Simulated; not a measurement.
## Nudged elastic band run: Mg₈O₈F, charge -1

Input:

```yaml
crystal:
  lattice:
    - [0.0, 4.22, 4.22]
    - [4.22, 0.0, 4.22]
    - [4.22, 4.22, 0.0]
  atoms:
    - { symbol: Mg, position: [0.00165226, 0.00128102, 0.00119498] }
    - { symbol: O, position: [0.24947511, 0.24916935, 0.24909864] }
    - { symbol: Mg, position: [0.00165552, 0.0012953, 0.49522254] }
    - { symbol: O, position: [0.24946945, 0.24916862, 0.75174873] }
    - { symbol: Mg, position: [0.00165372, 0.49531227, 0.00120836] }
    - { symbol: O, position: [0.24946961, 0.75181812, 0.24909858] }
    - { symbol: Mg, position: [-0.00841281, 0.50266455, 0.50258439] }
    - { symbol: O, position: [0.29836078, 0.73375271, 0.73368059] }
    - { symbol: Mg, position: [0.49569362, 0.00128261, 0.00119728] }
    - { symbol: O, position: [0.75211595, 0.24916813, 0.24909778] }
    - { symbol: Mg, position: [0.50299155, -0.00870973, 0.50256525] }
    - { symbol: O, position: [0.73408597, 0.29798199, 0.73369888] }
    - { symbol: Mg, position: [0.50298755, 0.50264129, -0.00877838] }
    - { symbol: O, position: [0.73409135, 0.73377651, 0.29789307] }
    - { symbol: Mg, position: [0.5030092, 0.50267082, 0.5025911] }
    - { symbol: O, position: [0.73404812, 0.73374254, 0.73367111] }
    - { symbol: F, position: [0.87517866, 0.87477489, 0.8746797] }
total_charge: -1
basis:
  ecutwfc: 420.0
kpoints:
  mp_grid: { grid: [2, 2, 2] }
hamiltonian:
  xc: pbe
  dispersion: d3bj
  pseudopotentials: { kind: paw, paw: { folder: soft_1 } }
scf:
  occupations: { method: fermi_dirac, width: 0.02 }
  lower_state_search: "off"
neb:
  images: 3
  f_tol: 0.03
  initial_path: linear
  max_iterations: 80
  final_atoms:
    - { symbol: Mg, position: [-0.00280954, -0.00220835, 0.00801361] }
    - { symbol: O, position: [0.25078202, 0.25138157, 0.24724205] }
    - { symbol: Mg, position: [-0.00280699, -0.00220222, 0.49654091] }
    - { symbol: O, position: [0.25077983, 0.2513722, 0.75012444] }
    - { symbol: Mg, position: [0.0045146, 0.49920124, -0.00210282] }
    - { symbol: O, position: [0.20186182, 0.76670711, 0.2654906] }
    - { symbol: Mg, position: [-0.00279107, 0.50922849, 0.49654402] }
    - { symbol: O, position: [0.25076736, 0.74853226, 0.75011794] }
    - { symbol: Mg, position: [0.49855737, 0.00519297, -0.0021156] }
    - { symbol: O, position: [0.76610215, 0.20251459, 0.26546465] }
    - { symbol: Mg, position: [0.50864976, -0.00219788, 0.49654065] }
    - { symbol: O, position: [0.74791642, 0.25136724, 0.75012444] }
    - { symbol: Mg, position: [0.49858765, 0.49920896, -0.00210022] }
    - { symbol: O, position: [0.76612899, 0.76671148, 0.26549998] }
    - { symbol: Mg, position: [0.49859765, 0.49922329, 0.5037787] }
    - { symbol: O, position: [0.76614939, 0.76672182, 0.70115712] }
    - { symbol: F, position: [0.62506683, 0.625757, 1.12432303] }
  order_check: true
```

Command:

```bash
$ dft run input.yaml --threads 1 --pin off --max-ram 3072MiB --backend cpu --events-out ev --progress --plain --runs-dir out
```

Output, in part (warnings, iteration lines):

```
NEB end point (image 0): max|allowed force component| = 3.336e-3 eV/Å (the criterion of neb.relax_end_points is 1.000e-2)
NEB end point (image 4): max|allowed force component| = 8.348e-3 eV/Å (the criterion of neb.relax_end_points is 1.000e-2)
NEB iter   1: max|band force component| = 7.519e0 eV/Å  barrier→ = 7.0386 eV  barrier← = 7.0386 eV  Δτ_max = 0.1932 Å  (48 SCF iters)
NEB iter   2: max|band force component| = 4.183e0 eV/Å  barrier→ = 3.2826 eV  barrier← = 3.2826 eV  Δτ_max = 0.0889 Å  (24 SCF iters)
NEB iter   3: max|band force component| = 1.427e0 eV/Å  barrier→ = 2.0840 eV  barrier← = 2.0840 eV  Δτ_max = 0.0935 Å  (23 SCF iters)
NEB iter   4: max|band force component| = 2.837e-1 eV/Å  barrier→ = 1.7729 eV  barrier← = 1.7729 eV  CI = image 2  Δτ_max = 0.0160 Å  (21 SCF iters)
NEB iter   5: max|band force component| = 1.137e-1 eV/Å  barrier→ = 1.7637 eV  barrier← = 1.7637 eV  CI = image 2  Δτ_max = 0.0065 Å  (19 SCF iters)
NEB iter   6: max|band force component| = 3.419e-2 eV/Å  barrier→ = 1.7630 eV  barrier← = 1.7630 eV  CI = image 2  Δτ_max = 0.0019 Å  (18 SCF iters)
NEB iter   7: max|band force component| = 8.487e-3 eV/Å  barrier→ = 1.7629 eV  barrier← = 1.7628 eV  CI = image 2  CI's point: of higher order  Δτ_max = 0.2000 Å  (197 SCF iters)
NEB iter   8: max|band force component| = 8.856e-1 eV/Å  barrier→ = 1.7528 eV  barrier← = 1.7528 eV  CI = image 2  Δτ_max = 0.0217 Å  (23 SCF iters)
[... lines left out ...]
```

The forces met the threshold. The band force fell under the threshold earlier too, but the program's further tests of the path sent the band on. By the program's own check the climbing image is a first-order saddle point (lowest curvatures found: -5.39 and 1.10 eV/Å²). Limits of this set-up: coarse k mesh, charged cell in a uniform background, uncorrected.

Final band (atoms are numbered from 1 in the order of the input):

| image | path coordinate (Å) | energy (eV) | Mg1–F17 (Å) | Mg3–F17 (Å) | Mg13–F17 (Å) |
| --- | --- | --- | --- | --- | --- |
| 0 | 0.00 | 0.00 | 1.85 | 1.85 | 3.49 |
| 1 | 0.77 | 0.54 | 1.97 | 1.96 | 3.08 |
| 2 | 1.54 | 1.52 | 2.48 | 2.46 | 2.46 |
| 3 | 2.32 | 0.54 | 3.09 | 3.08 | 1.96 |
| 4 | 3.09 | 0.00 | 3.49 | 3.49 | 1.85 |

Run time: 16 min on 1 thread of Arm Neoverse V1, on a shared host, peak memory 0.63 GiB.
